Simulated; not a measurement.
# As in [Ar] 3d10 4s2 4p3: an all-electron calculation

Wanted: eigenvalues, radial structure and energy terms of neutral arsenic.

Method: scalar-relativistic Kohn-Sham, B86b exchange with PBE correlation, spin-polarised, spherical densities, point nucleus; open shells are filled with parallel spins first. Code: a radial shooting solver on a logarithmic mesh, Libxc functionals.

## (1) The system

- element: arsenic (Z = 33)
- charge: 0
- electrons: 33
- configuration: [Ar] 3d10 4s2 4p3

Outer shells as boxes (Hund's rule):

As
```
[Ar] core
3d [↑↓][↑↓][↑↓][↑↓][↑↓]
4s [↑↓]
4p [↑ ][↑ ][↑ ]
```

## (2) Self-consistent calculation

Settings of this run:

```text
Z 33
configuration [Ar] 3d10 4s2 4p3
relativity scalar-relativistic
functional b86_mgc,pbe
spin polarised
nucleus point
c 137.035999084
```

What does the calculation give?

The runs gave:

```
                        quantity                   value
                    total energy     -2261.27838 hartree
exchange-correlation share of it                  3.72 %
                            −T/E                  1.0193
          highest occupied level        4p up, -5.932 eV
    most extended occupied level  4p up, <r> = 2.51 bohr
 radius at density 0.001 e/bohr³               4.35 bohr
    maxima of the radial density                       3
         ionisation energy, NIST         9.789 (exp.) eV
```

What this shows: The radial density shows 3 maxima for 4 occupied principal shells; where shells overlap, one shows as a shoulder or not at all. −T/E is 1.019: with relativity the kinetic term as defined here no longer equals −E. Minus the highest eigenvalue, 5.932 eV, is 61 % of the tabulated ionisation energy (9.789 eV); the potential of a semilocal functional falls off too fast, so its top eigenvalue is too shallow. Open shells are spherical and high-spin; term and fine-structure splittings are not resolved.

**Sources of the measured values.**

NIST reports: ionisation energy of As 9.78855 eV.

Timing: the run behind this took 0.19 s on one thread (processor not recorded).
